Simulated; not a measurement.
# SiGeP (quartet): from a generated start to a stationary point

Aim: relax a generated start of SiGeP (quartet) and see which bonds hold.

The runs use an electronic-structure code, Gaussian basis; UKS PBE0/def2-TZVP.

**1. The starting structure**

3 atoms, charge 0, spin multiplicity 4.

Atoms are counted from 1 here; the program's logs count them from 0.

Bond lengths: Ge1–P2 2.237 Å, P2–Si3 2.211 Å. Angles: Ge1–P2–Si3 131.3°.

The start was built by rule and, where that kept it together, relaxed with GFN2-xTB. Sticks and bond lists go by distance. No spin-orbit coupling is included. 

**2. The run**

Input file in.yaml:

```yaml
crystal:
  periodic: [false, false, false]
  atoms:
    - {symbol: Ge, position_ang: [-1.344314, -0.213586, -0.002132]}
    - {symbol: P, position_ang: [0.697235, 0.699986, 0.006011]}
    - {symbol: Si, position_ang: [2.707981, -0.219555, -0.001114]}
basis:
  gaussian: {orbitals: def2-TZVP}
magnetization: {spin_polarized: true, initial_magnetization: 3}
hamiltonian: {xc: pbe0}
relax: {f_tol: 0.004, max_steps: 80}
```

Started as:

```
dft run in.yaml --threads 1 --pin off --events-out ev --progress --plain --max-ram 2176MiB
```

Output:

```text
Functional definition: PBE0
  name "PBE0"
  cite "Adamo & Barone, J. Chem. Phys. 110, 6158 (1999) doi:10.1063/1.478522"
  cite "Perdew, Burke & Ernzerhof, Phys. Rev. Lett. 77, 3865 (1996) doi:10.1103/PhysRevLett.77.3865"
  parent pbe
  parameter a = 0.25
  parameter kappa = 0.804
  parameter beta = 0.06672455060314922
  exchange = (1 - a)*pbe_x(kappa = kappa, mu = beta*pi^2/3) + a*exact_x
  correlation = pbe_c(beta = beta)
951 factors; their error is unknown
mean field evaluation 1: about -73663.7237 eV, gradient 1.9e1 eV
mean field evaluation 2: about -73641.3196 eV, gradient 5.6e1 eV
mean field evaluation 4: about -73665.4578 eV, gradient 1.0e1 eV
mean field evaluation 8: about -73666.4974 eV, gradient 4.8e-1 eV
mean field evaluation 16: about -73666.6994 eV, gradient 6.4e-1 eV
mean field evaluation 32: about -73667.1360 eV, gradient 3.8e-2 eV
mean field -73667.13705991 eV, -2707.2173535726 hartree, gradient 5.0e-6 eV, S^2 3.810214; 5 other end points of the search recorded, 0 dependent functions left out
the calculation of the forces begins
reference -73667.13708468 eV, -2707.2173544830 hartree; 32, 29 occupied and 90, 93 virtual orbitals, 951 factors
relax step   1: F+E_penalty+E_count = -73667.13705991 eV  Δ(F+E_penalty+E_count) = +0.000e0 eV  max|allowed force component| = 6.330e-1 eV/Å  Δτ_max = 0.0000 Å  (270 SCF iters, accepted)
these checks for a lower state are left out or cut short: starts, cluster_reference, orbital_swaps, neighbouring_geometries, increment
951 factors; their error is unknown
mean field evaluation 64: about -73667.2734 eV, gradient 8.4e-2 eV
mean field -73667.27337584 eV, -2707.2223630908 hartree, gradient 9.6e-6 eV, S^2 3.807777; 0 other end points of the search recorded, 0 dependent functions left out
the calculation of the forces begins
reference -73667.27340086 eV, -2707.2223640104 hartree; 32, 29 occupied and 90, 93 virtual orbitals, 951 factors
relax step   2: F+E_penalty+E_count = -73667.27337584 eV  Δ(F+E_penalty+E_count) = -1.363e-1 eV  max|allowed force component| = 5.736e-1 eV/Å  Δτ_max = 0.1502 Å  (67 SCF iters, accepted)
these checks for a lower state are left out or cut short: starts, cluster_reference, orbital_swaps, neighbouring_geometries, increment
951 factors; their error is unknown
mean field -73667.34761685 eV, -2707.2250913975 hartree, gradient 6.4e-6 eV, S^2 3.802655; 0 other end points of the search recorded, 0 dependent functions left out
the calculation of the forces begins
reference -73667.34764196 eV, -2707.2250923203 hartree; 32, 29 occupied and 90, 93 virtual orbitals, 951 factors
relax step   3: F+E_penalty+E_count = -73667.34761685 eV  Δ(F+E_penalty+E_count) = -7.424e-2 eV  max|allowed force component| = 5.732e-1 eV/Å  Δτ_max = 0.1765 Å  (62 SCF iters, accepted)
these checks for a lower state are left out or cut short: starts, cluster_reference, orbital_swaps, neighbouring_geometries, increment
951 factors; their error is unknown
mean field evaluation 96: about -73667.3914 eV, gradient 5.4e-5 eV
mean field -73667.39143055 eV, -2707.2267015213 hartree, gradient 5.0e-6 eV, S^2 3.790587; 0 other end points of the search recorded, 0 dependent functions left out
the calculation of the forces begins
reference -73667.39145529 eV, -2707.2267024306 hartree; 32, 29 occupied and 90, 93 virtual orbitals, 951 factors
relax step   4: F+E_penalty+E_count = -73667.39143055 eV  Δ(F+E_penalty+E_count) = -4.381e-2 eV  max|allowed force component| = 5.533e-1 eV/Å  Δτ_max = 0.2000 Å  (61 SCF iters, accepted)
these checks for a lower state are left out or cut short: starts, cluster_reference, orbital_swaps, neighbouring_geometries, increment
951 factors; their error is unknown
mean field -73667.41070925 eV, -2707.2274100004 hartree, gradient 4.6e-11 eV, S^2 3.793507; 0 other end points of the search recorded, 0 dependent functions left out
the calculation of the forces begins
reference -73667.41073398 eV, -2707.2274109093 hartree; 32, 29 occupied and 90, 93 virtual orbitals, 951 factors
relax step   5: F+E_penalty+E_count = -73667.41070925 eV  Δ(F+E_penalty+E_count) = -1.928e-2 eV  max|allowed force component| = 2.915e-2 eV/Å  Δτ_max = 0.0789 Å  (122 SCF iters, accepted)
these checks for a lower state are left out or cut short: starts, cluster_reference, orbital_swaps, neighbouring_geometries, increment
951 factors; their error is unknown
mean field evaluation 128: about -73667.4108 eV, gradient 5.9e-6 eV
mean field -73667.41078242 eV, -2707.2274126894 hartree, gradient 5.9e-6 eV, S^2 3.793742; 0 other end points of the search recorded, 0 dependent functions left out
the calculation of the forces begins
reference -73667.41080716 eV, -2707.2274135987 hartree; 32, 29 occupied and 90, 93 virtual orbitals, 951 factors
relax step   6: F+E_penalty+E_count = -73667.41078242 eV  Δ(F+E_penalty+E_count) = -7.317e-5 eV  max|allowed force component| = 5.282e-3 eV/Å  Δτ_max = 0.0067 Å  (177 SCF iters, accepted)
these checks for a lower state are left out or cut short: starts, cluster_reference, orbital_swaps, neighbouring_geometries, increment
951 factors; their error is unknown
mean field evaluation 160: about -73667.4108 eV, gradient 3.0e-7 eV
mean field -73667.41078415 eV, -2707.2274127532 hartree, gradient 4.5e-6 eV, S^2 3.793701; 0 other end points of the search recorded, 0 dependent functions left out
the calculation of the forces begins
reference -73667.41080890 eV, -2707.2274136624 hartree; 32, 29 occupied and 90, 93 virtual orbitals, 951 factors
relax step   7: F+E_penalty+E_count = -73667.41078415 eV  Δ(F+E_penalty+E_count) = -1.736e-6 eV  max|allowed force component| = 4.205e-4 eV/Å  Δτ_max = 0.0005 Å  (163 SCF iters, accepted)
951 factors; their error is unknown
mean field evaluation 192: about -73667.0663 eV, gradient 1.1e-1 eV
mean field evaluation 224: about -73667.4108 eV, gradient 5.1e-5 eV
mean field evaluation 256: about -73667.0666 eV, gradient 2.0e-4 eV
mean field -73667.41078489 eV, -2707.2274127801 hartree, gradient 3.9e-10 eV, S^2 3.793701; 10 other end points of the search recorded, 0 dependent functions left out
the calculation of the forces begins
reference -73667.41080965 eV, -2707.2274136902 hartree; 32, 29 occupied and 90, 93 virtual orbitals, 951 factors
Total energy: -73667.41080965 eV, -2707.2274136902 hartree
Atom 0 at    -1.531774     0.082871     0.000286 Å, force    -0.000416    -0.000005     0.000000 eV/Å
Atom 1 at     0.721946     0.089036     0.000932 Å, force    -0.000000     0.000008    -0.000001 eV/Å
Atom 2 at     2.870730     0.094938     0.001547 Å, force     0.000417    -0.000003     0.000001 eV/Å
Dipole moment:    -0.068112    -0.000186    -0.000018 e Å
```

It took 3.7 min on 1 thread of Intel Xeon 6975P-C, shared host; peak memory 0.54 GiB.

The steps of the relaxation:

| step | energy from step 1 (eV) | largest force component (eV/Å) |
| --- | --- | --- |
| 1 | 0.0000 | 0.6330 |
| 2 | -0.1363 | 0.5736 |
| 3 | -0.2106 | 0.5732 |
| 4 | -0.2544 | 0.5533 |
| 5 | -0.2736 | 0.0291 |
| 6 | -0.2737 | 0.0053 |
| 7 | -0.2737 | 0.0004 |

Bonds that changed most:

| bond | before (Å) | after (Å) | change (Å) |
| --- | --- | --- | --- |
| P2–Si3 | 2.211 | 2.149 | -0.062 |
| Ge1–P2 | 2.237 | 2.254 | +0.017 |

Mulliken charges at the end point, from the report:

| atom | value (e) |
| --- | --- |
| Ge1 | 0.02 |
| P2 | -0.03 |
| Si3 | 0.01 |

At the end: Bond lengths: Ge1–P2 2.254 Å, P2–Si3 2.149 Å. Angles: Ge1–P2–Si3 180.0°.

**3. What came out**

```
                  quantity           value
                     steps               7
             energy gained        0.274 eV
shift from the start (rms)         0.455 Å
              total energy  -73667.4108 eV
             dipole moment          0.33 D
                      ⟨S²⟩           3.794
```

**Reading.** The bonds of the start are those of the end. P2–Si3 went from 2.211 to 2.149 Å. No vibrations were run, so this is a stationary point, not a proven minimum, and this spin need not be the ground state's.
